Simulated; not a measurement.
# WSe2: C interstitial, part 2 of 3

A defect calculation: C interstitial in WSe2, supercell of 36 sites, in the charges +3, +2, +1, 0.

DFT PBE+D3(BJ), scalar-relativistic, plane waves, PAW. The steps go on from the part before.

## Step 7: Charge state +1

The start comes from the relaxed geometry of the nearest charge.

input.yaml

```yaml
crystal:
  lattice:
    - [-3.2790123668, 5.679416018, 7.0056381402]
    - [-3.2790123668, -5.679416018, 7.0056381402]
    - [6.5580247336, 0.0, 7.0056381402]
  atoms:
    - { symbol: W, position: [0.5000285104, 0.4998026155, 0.0029127804] }
    - { symbol: W, position: [0.8357757824, 0.3341845481, 0.8327891901] }
    - { symbol: W, position: [0.1836108618, 0.6514654042, 0.1686458483], spin: 0.143 }
    - { symbol: W, position: [0.3351937147, 0.3348457381, 0.3325109905] }
    - { symbol: W, position: [0.665453676, 0.6698269659, 0.667479421] }
    - { symbol: W, position: [0.3367473032, 0.8344205131, 0.8315018356] }
    - { symbol: W, position: [0.6641767278, 0.1707994507, 0.1676440075] }
    - { symbol: W, position: [0.0005013171, 0.4982748005, 0.5039015623] }
    - { symbol: W, position: [0.001612422, 0.01704002, -0.0181000757], spin: 0.143 }
    - { symbol: W, position: [0.500716112, 0.9992068909, 0.5026213317] }
    - { symbol: W, position: [0.8172378283, 0.8321021422, 0.3506964679], spin: 0.143 }
    - { symbol: W, position: [0.1650465117, 0.169568021, 0.6679441852] }
    - { symbol: Se, position: [0.4230262065, 0.5785267546, 0.2510333917] }
    - { symbol: Se, position: [0.7483387941, 0.4151210631, 0.0798789772] }
    - { symbol: Se, position: [0.0747442823, 0.7443150593, 0.4196329388], spin: 0.143 }
    - { symbol: Se, position: [0.2486402057, 0.4144390862, 0.5801694299] }
    - { symbol: Se, position: [0.5810304143, 0.7468460834, 0.9157323964] }
    - { symbol: Se, position: [0.2508471038, 0.9162050192, 0.0790119579], spin: 0.143 }
    - { symbol: Se, position: [0.580183902, 0.2469179593, 0.4159158549] }
    - { symbol: Se, position: [0.9126711075, 0.5824956114, 0.7481781931] }
    - { symbol: Se, position: [0.9083626051, 0.0835156497, 0.2453774333], spin: 0.143 }
    - { symbol: Se, position: [0.4127576898, 0.0827049578, 0.747532839] }
    - { symbol: Se, position: [0.7444118776, 0.9178062806, 0.5903851562] }
    - { symbol: Se, position: [0.0837624406, 0.2572149708, 0.9116804271] }
    - { symbol: Se, position: [0.577806237, 0.7512068367, 0.4236956384] }
    - { symbol: Se, position: [0.9205382385, 0.5839782225, 0.2584910342] }
    - { symbol: Se, position: [0.2524299969, 0.9223037899, 0.5872732696] }
    - { symbol: Se, position: [0.4204782681, 0.5863133893, 0.7552309234] }
    - { symbol: Se, position: [0.7497701227, 0.925340615, 0.087771117] }
    - { symbol: Se, position: [0.4198946147, 0.0866008914, 0.2554609975] }
    - { symbol: Se, position: [0.7522703534, 0.4221978664, 0.5878254223] }
    - { symbol: Se, position: [0.0912487709, 0.7546025015, 0.917130455] }
    - { symbol: Se, position: [0.0880716727, 0.2540264375, 0.4196475665] }
    - { symbol: Se, position: [0.5879627345, 0.2547740079, 0.9195129819] }
    - { symbol: Se, position: [0.9170868557, 0.0905301159, 0.7449881862] }
    - { symbol: Se, position: [0.2563414756, 0.4120091254, 0.0844637791] }
    - { symbol: C, position: [-0.0017405823, 0.8353540599, 0.1705484122], spin: 0.143 }
  host:
    lattice:
      - [3.2790123668, 0.0, 0.0]
      - [-1.6395061834, 2.839708009, 0.0]
      - [0.0, 0.0, 7.0056381402]
    atoms:
      - { symbol: W, position: [0.0, 0.0, 0.0] }
      - { symbol: Se, position: [0.3333333333, 0.6666666667, 0.2405567615] }
      - { symbol: Se, position: [0.3333333333, 0.6666666667, 0.7594432385] }
total_charge: 1
basis:
  ecutwfc: 420
  xc_grid: 2
kpoints:
  mp_grid: { grid: [2, 2, 2], shift: [0.5, 0.5, 0.5] }
hamiltonian:
  xc: pbe
  dispersion: d3bj
scf:
  occupations: { method: gaussian, width: 0.01 }
output:
  forces: true
  stress: false
  eigenvalues: true
  populations: true
  charged_corrections:
    defect_position: [0.04166667, 0.88541667, 0.19791667]
    epsilon: [[14.1909, 0.0, 0.0], [0.0, 14.1909, 0.0], [0.0, 0.0, 5.302]]
magnetization:
  spin_polarized: true
relax:
  adjacent_minimum: "off"
  f_tol: 0.025
  max_steps: 45
```

The run is started by

```
dft run input.yaml --threads 4 --pin off --max-ram 10240MiB --backend cpu --events-out ev --progress --plain --runs-dir out
```

What it wrote, cut to the lines that bear on the results:

```text
Warning: RAYON_NUM_THREADS=4 ignored (pool sized by the plan → 4); use --threads N
[...]
Pseudopotentials: kind: paw
Pseudopotential: W, paw, valence charge 14, recommended cutoff 420 eV (normal), W.paw
Pseudopotential: Se, paw, valence charge 16, recommended cutoff 420 eV (normal), Se.paw
Pseudopotential: C, paw, valence charge 4, recommended cutoff 420 eV (normal), C.paw
Functional definition: PBE
[...]
Crystal: 37 atoms, lattice volume = 782.791 Å³
[...]
relax step   3: F+E_penalty+E_count = -256169.93791764 eV  Δ(F+E_penalty+E_count) = -1.679e-1 eV  max|allowed force component| = 3.804e-1 eV/Å  Δτ_max = 0.0809 Å  (14 SCF iters, accepted)
[...]
relax step   4: F+E_penalty+E_count = -256169.96342087 eV  Δ(F+E_penalty+E_count) = -2.550e-2 eV  max|allowed force component| = 1.701e-1 eV/Å  Δτ_max = 0.0707 Å  (9 SCF iters, dr2 threshold 9.04e-6 eV, accepted)
[...]
[...]
```

## Step 8: The output, continued: C interstitial, charge +1, atoms relaxed at the host's cell

Output, continued, cut to the lines that bear on the results:

```text
relax step   5: F+E_penalty+E_count = -256169.96675417 eV  Δ(F+E_penalty+E_count) = -3.333e-3 eV  max|allowed force component| = 3.870e-2 eV/Å  Δτ_max = 0.0148 Å  (7 SCF iters, dr2 threshold 5.79e-6 eV, accepted)
[...]
relax step   6: F+E_penalty+E_count = -256169.96686072 eV  Δ(F+E_penalty+E_count) = -1.066e-4 eV  max|allowed force component| = 8.855e-2 eV/Å  Δτ_max = 0.0288 Å  (10 SCF iters, accepted)
[...]
  F Makov-Payne    = -256169.748308  (F + E_corr1; no measured alignment; for a localised charge, not one spread in a band: unchecked)
  no potential alignment in this run, which stands beside a crystal: run the host's input off dft write-host-input, and read the two finished runs by dft place-levels (neither reads a slab, a wire or a sheet, whose cell leaves a vacuum)
--- Band table (eV; the first three rows and the last of 8) ---
[...]
```

## Step 9: More of the same log: C interstitial, charge +1, atoms relaxed at the host's cell

Output, continued, cut to the lines that bear on the results:

```text
[...]
--- Relaxed structure (7 steps of the walk, 6 accepted, 0 SCFs on fresh bases) ---
  F+E_penalty+E_count = -256169.96733097 eV   max|allowed force component| = 2.326e-2 eV/Å
  atoms:
    - { symbol: W, position: [0.501540701532294, 0.4987842511669963, 0.0020916388146482445] }
    - { symbol: W, position: [0.8362504345627143, 0.3329818228475936, 0.8334344061505036] }
[...]
    - { symbol: Se, position: [0.42122072156010687, 0.5847655424069524, 0.7553465161723485] }
    - { symbol: Se, position: [0.7527467661528198, 0.9207224594147762, 0.08851519205266667] }
    - { symbol: Se, position: [0.4209132141820835, 0.08730184253329101, 0.25454508396997455] }
    - { symbol: Se, position: [0.7534403851437257, 0.4217195812467548, 0.5876613705805781] }
    - { symbol: Se, position: [0.09421102631789036, 0.7537961293044739, 0.9120377504655329] }
```

## Step 10: More of the same log: C interstitial, charge +1, atoms relaxed at the host's cell

The log, continued, cut to the lines that bear on the results:

```text
    - { symbol: Se, position: [0.08734163663853456, 0.2560616742249372, 0.41822831275460925] }
    - { symbol: Se, position: [0.5893576536948915, 0.25244364949815823, 0.9202984215496861] }
    - { symbol: Se, position: [0.9193056652012492, 0.08934364564859215, 0.7467728506001419] }
    - { symbol: Se, position: [0.25588620619590513, 0.41526293730889413, 0.08403436273147302] }
[...]
    24     Se     16.0630     0.0035
    25     Se     15.9995     0.0226
    26     Se     16.0634     0.0002
    27     Se     16.0598     0.0001
    28     Se     15.9901     0.0235
    29     Se     16.0667     0.0051
    30     Se     16.0656     0.0046
    31     Se     16.0509     0.0204
    32     Se     16.0680     0.0032
    33     Se     16.0645     0.0034
    34     Se     16.0634     0.0043
    35     Se     16.0642     0.0048
    36      C      4.4654     0.0552
  spilling = 0.004327 (of n_electrons = 555.000000)
```

Wall time 12 min (4 threads of Intel Xeon Platinum 8259CL at 2.50GHz (Skylake/Cascade Lake), shared host); peak memory 5.4 GiB.

Relaxation path:

```
step  energy from step 1 (eV/cell)  largest force component (eV/Å)
   1                        0.0000                          0.7582
  2x                        0.0266                          0.8987
   3                       -0.1679                          0.3804
   4                       -0.1934                          0.1701
   5                       -0.1968                          0.0387
   6                       -0.1969                          0.0885
   7                       -0.1973                          0.0233
```

Step 1 is the start. 1 step was tried and not accepted (2; marked x where the table lists them).

Largest move: C37, 0.14 Å.

The cell's moment is 0.50 μB; within the atoms' spheres the largest parts sit on no single atom.

## Step 11: Relaxing the defect, charge +2

The start comes from the relaxed geometry of the nearest charge.

input.yaml

```yaml
crystal:
  lattice:
    - [-3.2790123668, 5.679416018, 7.0056381402]
    - [-3.2790123668, -5.679416018, 7.0056381402]
    - [6.5580247336, 0.0, 7.0056381402]
  atoms:
    - { symbol: W, position: [0.5015407015, 0.4987842512, 0.0020916388] }
    - { symbol: W, position: [0.8362504346, 0.3329818228, 0.8334344062] }
    - { symbol: W, position: [0.1803551369, 0.6584046925, 0.1644540537] }
    - { symbol: W, position: [0.3345424184, 0.3359384964, 0.3317239774] }
    - { symbol: W, position: [0.6651202231, 0.6691563076, 0.6682141342] }
    - { symbol: W, position: [0.3386117848, 0.8345149802, 0.8293223371] }
    - { symbol: W, position: [0.668221334, 0.166574184, 0.1677620287] }
    - { symbol: W, position: [0.0001663524, 0.5020403558, 0.5001687723] }
    - { symbol: W, position: [0.0057649352, 0.0106342926, -0.0158549856] }
    - { symbol: W, position: [0.500047139, 0.9996039699, 0.5027365619] }
    - { symbol: W, position: [0.8086131175, 0.8318565327, 0.3593246623] }
    - { symbol: W, position: [0.1660469367, 0.1702517441, 0.6661597842] }
    - { symbol: Se, position: [0.4205425382, 0.5798899671, 0.2487033144] }
    - { symbol: Se, position: [0.7496041513, 0.4128108681, 0.0807246809] }
    - { symbol: Se, position: [0.0737710633, 0.7483774393, 0.4171254165] }
    - { symbol: Se, position: [0.2478603377, 0.4164733191, 0.5785470439] }
    - { symbol: Se, position: [0.5819615632, 0.7456177836, 0.9161347826] }
    - { symbol: Se, position: [0.2556081701, 0.9170194677, 0.0758817639] }
    - { symbol: Se, position: [0.5805107453, 0.2471267058, 0.414355045] }
    - { symbol: Se, position: [0.9133012242, 0.5815759582, 0.7473230667] }
    - { symbol: Se, position: [0.9118353769, 0.0793146902, 0.2467330959] }
    - { symbol: Se, position: [0.4127936302, 0.0841586594, 0.7465480093] }
    - { symbol: Se, position: [0.7414106882, 0.918855182, 0.5956957486] }
    - { symbol: Se, position: [0.0841912736, 0.2542090145, 0.911637363] }
    - { symbol: Se, position: [0.572397739, 0.7498247815, 0.4266933197] }
    - { symbol: Se, position: [0.9188320771, 0.5873812225, 0.2554555846] }
    - { symbol: Se, position: [0.2520303278, 0.9233229813, 0.585863307] }
    - { symbol: Se, position: [0.4212207216, 0.5847655424, 0.7553465162] }
    - { symbol: Se, position: [0.7527467662, 0.9207224594, 0.0885151921] }
    - { symbol: Se, position: [0.4209132142, 0.0873018425, 0.254545084] }
    - { symbol: Se, position: [0.7534403851, 0.4217195812, 0.5876613706] }
    - { symbol: Se, position: [0.0942110263, 0.7537961293, 0.9120377505] }
    - { symbol: Se, position: [0.0873416366, 0.2560616742, 0.4182283128] }
    - { symbol: Se, position: [0.5893576537, 0.2524436495, 0.9202984215] }
    - { symbol: Se, position: [0.9193056652, 0.0893436456, 0.7467728506] }
    - { symbol: Se, position: [0.2558862062, 0.4152629373, 0.0840343627] }
    - { symbol: C, position: [-0.0173101966, 0.8367971329, 0.1848405474] }
  host:
    lattice:
      - [3.2790123668, 0.0, 0.0]
      - [-1.6395061834, 2.839708009, 0.0]
      - [0.0, 0.0, 7.0056381402]
    atoms:
      - { symbol: W, position: [0.0, 0.0, 0.0] }
      - { symbol: Se, position: [0.3333333333, 0.6666666667, 0.2405567615] }
      - { symbol: Se, position: [0.3333333333, 0.6666666667, 0.7594432385] }
total_charge: 2
basis:
  ecutwfc: 420
  xc_grid: 2
kpoints:
  mp_grid: { grid: [2, 2, 2], shift: [0.5, 0.5, 0.5] }
hamiltonian:
  xc: pbe
  dispersion: d3bj
scf:
  occupations: { method: gaussian, width: 0.01 }
output:
  forces: true
  stress: false
  eigenvalues: true
  charged_corrections:
    defect_position: [0.04166667, 0.88541667, 0.19791667]
    epsilon: [[14.1909, 0.0, 0.0], [0.0, 14.1909, 0.0], [0.0, 0.0, 5.302]]
  write_density: true
  write_potential: true
  elf: true
  volumetric_format: npy
relax:
  adjacent_minimum: "off"
  f_tol: 0.025
  max_steps: 45
```

The run is started by

```
dft run input.yaml --threads 4 --pin off --max-ram 10240MiB --backend cpu --events-out ev --progress --plain --runs-dir out
```

What it wrote, cut to the lines that bear on the results:

```text
Warning: RAYON_NUM_THREADS=4 ignored (pool sized by the plan → 4); use --threads N
[...]
[... 5 set-up lines as earlier in the session ...]
[...]
Crystal: 37 atoms, lattice volume = 782.791 Å³
[...]
Free energy (F): -256182.024938 eV
[...]
E sigma→0 (E₀):  -256182.024938 eV
Fermi energy:    11.864071 eV
[...]
--- Forces (eV/Å), atoms counted from 1 ---
  atom   1  W      0.00165192     0.00269255     0.00015316
  atom   2  W      0.00139137    -0.00012702     0.00017471
  atom   3  W     -0.00197243    -0.00268624    -0.00006555
  atom   4  W      0.00092026    -0.00121283    -0.00041927
  atom   5  W      0.00115335    -0.00053442    -0.00031366
  atom   6  W      0.00392389    -0.00210024     0.00056438
  atom   7  W     -0.00300605     0.00319451     0.00095014
```

## Step 12: The output, continued: C interstitial, charge +2, atoms relaxed at the host's cell

The log, continued, cut to the lines that bear on the results:

```text
  atom   8  W     -0.00398178     0.00144535     0.00037476
  atom   9  W      0.00314715     0.00201485     0.00034889
  atom  10  W      0.00082877    -0.00034041    -0.00012308
  atom  11  W     -0.00322395     0.00099089     0.00237144
  atom  12  W     -0.00146749    -0.00286232     0.00022358
  atom  13  Se    -0.00075934    -0.00082611    -0.00039175
  atom  14  Se    -0.00043213    -0.00079640    -0.00010193
[...]
  F (periodic)     = -256182.024938  (uncorrected; the corrections below are reported, never added to it)
[...]
  F Makov-Payne    = -256181.148847  (F + E_corr1; no measured alignment; for a localised charge, not one spread in a band: unchecked)
  no potential alignment in this run, which stands beside a crystal: run the host's input off dft write-host-input, and read the two finished runs by dft place-levels (neither reads a slab, a wire or a sheet, whose cell leaves a vacuum)
--- Band table (eV) ---
[...]
```

## Step 13: More of the same log: C interstitial, charge +2, atoms relaxed at the host's cell

Output, continued:

```text
[... 2 lines left out ...]
--- Relaxed structure (6 steps of the walk, 6 accepted, 0 SCFs on fresh bases) ---
  F+E_penalty+E_count = -256182.02493844 eV   max|allowed force component| = 1.328e-2 eV/Å
  atoms:
    - { symbol: W, position: [0.5036958303482059, 0.49744687033179236, 0.0010883701070704688] }
    - { symbol: W, position: [0.8357746179988181, 0.3325937042285914, 0.8341638430441842] }
    - { symbol: W, position: [0.17712783407700738, 0.6711998280801518, 0.15375026291298569] }
    - { symbol: W, position: [0.3337128004104448, 0.3360633365308927, 0.3320845587045929] }
    - { symbol: W, position: [0.6648264899215528, 0.6678301906296416, 0.6694692462800762] }
    - { symbol: W, position: [0.3390490520793781, 0.8344176638503707, 0.8287306686498609] }
    - { symbol: W, position: [0.6688531864800772, 0.165471199968063, 0.16813448813527648] }
    - { symbol: W, position: [-0.0003906117844901802, 0.5032740183185156, 0.49898240032547647] }
    - { symbol: W, position: [0.014672677360939397, -0.0015534162908238097, -0.010402972450186464] }
    - { symbol: W, position: [0.4986891933793829, 1.000590401055501, 0.5027822333924238] }
    - { symbol: W, position: [0.8018901556461169, 0.8340650543540076, 0.36612505654206773] }
    - { symbol: W, position: [0.1669491003292819, 0.17150429068525486, 0.6637034961674937] }
    - { symbol: Se, position: [0.41714091059532926, 0.5810889859840267, 0.24636342535204062] }
    - { symbol: Se, position: [0.7512736933479671, 0.4113974438724835, 0.08156365561464624] }
    - { symbol: Se, position: [0.0774867301072123, 0.750405254331315, 0.4126379925137892] }
    - { symbol: Se, position: [0.2475698619699957, 0.41864292892094607, 0.5773808320087473] }
    - { symbol: Se, position: [0.5831261103294876, 0.7443425595470196, 0.9165704181019072] }
    - { symbol: Se, position: [0.2623446204660531, 0.9173623851073378, 0.0717904426447572] }
    - { symbol: Se, position: [0.5804274030023986, 0.2477103278450835, 0.4138601028275905] }
    - { symbol: Se, position: [0.9138137420601845, 0.580827616392087, 0.7470566752471564] }
    - { symbol: Se, position: [0.9145682806232259, 0.07657188397962744, 0.2492524217926929] }
    - { symbol: Se, position: [0.41248151650205034, 0.08567436010692647, 0.7454763226916684] }
    - { symbol: Se, position: [0.7384469181604506, 0.9196210298044949, 0.6003763335509169] }
    - { symbol: Se, position: [0.08385389993147524, 0.2501163077322226, 0.9119721892594852] }
    - { symbol: Se, position: [0.56765210178447, 0.7486068884179674, 0.42938512300411186] }
    - { symbol: Se, position: [0.9184300392369931, 0.5916299240202196, 0.2535351232030019] }
    - { symbol: Se, position: [0.2514072543580173, 0.9244027905684931, 0.5845690443193401] }
    - { symbol: Se, position: [0.42196271632546034, 0.5830629330213798, 0.7555501280776121] }
    - { symbol: Se, position: [0.7560290810765927, 0.9181348358066076, 0.09038325960563431] }
    - { symbol: Se, position: [0.42088760147616766, 0.08785061965962437, 0.2538641698516746] }
    - { symbol: Se, position: [0.753971397630776, 0.4208352474817242, 0.5875463630268742] }
    - { symbol: Se, position: [0.09581157246553729, 0.7515367597488785, 0.9058664191840671] }
    - { symbol: Se, position: [0.0862618313689951, 0.25744025491247924, 0.41636625117796927] }
    - { symbol: Se, position: [0.5902659646838028, 0.2502401157492501, 0.920354067672799] }
    - { symbol: Se, position: [0.9216050826219728, 0.08789710639579534, 0.7500668427713065] }
    - { symbol: Se, position: [0.2551878326460404, 0.4193467697243264, 0.08440056388130626] }
    - { symbol: C, position: [-0.027811990317372526, 0.8372657935277235, 0.19443950240758084] }
```

Wall time 4.7 min (4 threads of Intel Xeon Platinum 8259CL at 2.50GHz (Skylake/Cascade Lake), shared host); peak memory 4.7 GiB.

Step by step:

```
step  energy from step 1 (eV/cell)  largest force component (eV/Å)
   1                        0.0000                          0.8416
   2                       -0.0495                          0.8087
   3                       -0.2361                          0.2960
   4                       -0.2489                          0.1221
   5                       -0.2514                          0.0338
   6                       -0.2515                          0.0133
```

Step 1 is the start.

Largest move: W3, 0.14 Å.

The maps below use the cell's axes, with the origin moved to put the defect at the centre.

Density in a lattice plane of the grid's cell (edges 9.60 and 9.60 Å, at 0.501 of the third edge), which holds W and C.

Ten even steps from ' ' (0.01 e/Å³) to '@' (5.36 e/Å³):
```
          ......                    ......      
            ......                  ......      
              ..                                
  ....        ..                                
........    ::++==..      ....                  
  ......  ..++@@@@##..    ..::..                
            ::@@@@%%::      ....                
              ::====::....                      
                  ..::--::..                    
                    ..::--::..                  
            ......    ..::::..      ......      
            ..::..                  ..::..      
                                      ....      
                                                
  ....                    ......      ....      
  ......                  ..::....  ..==##**::  
                            ......  ..**@@%%##..
                                      ::%%@@##..
                                        ..::::  
            ..                                  
```
Columns run along the first of these edges and rows up along the second, over one cell in 24 and 20 even steps from the bottom left corner. Atoms in the plane (fractional): W at (0.86, 0.14), W at (0.32, 0.68), C at (0.49, 0.51).

ELF in the same plane.

Ten even steps from '0' (0.00) to '9' (0.88):
```
454358888620000168988632
234346788730000069998631
444223677620254116998622
787521233323689720476314
888741676326899982011015
888862743824889997100015
677762573732467886100002
145432246557644542000000
000013542399564212221000
000037886474077225776300
000179997546798337888730
000059998732565336888750
145105999731122224678741
589830377412566522356632
789993001003788753122224
889997100003788875277743
577874100001588876272183
244431000000146654247583
332124542000001112433443
552257887400000026786323
```
Columns run along the first of these edges and rows up along the second, over one cell in 24 and 20 even steps from the bottom left corner. Atoms in the plane (fractional): W at (0.86, 0.14), W at (0.32, 0.68), C at (0.49, 0.51).

Both are smooth fields of the valence electrons: close to the nuclei they are not physical.

Outside the cores ELF peaks at 0.90 on the C–W line, 0.6 Å from C; 0.89 beside Se, off the lines to its neighbours, 0.9 Å from Se; 0.87 beside C, off the lines to its neighbours, 0.7 Å from C.

[end of part 2 of 3]
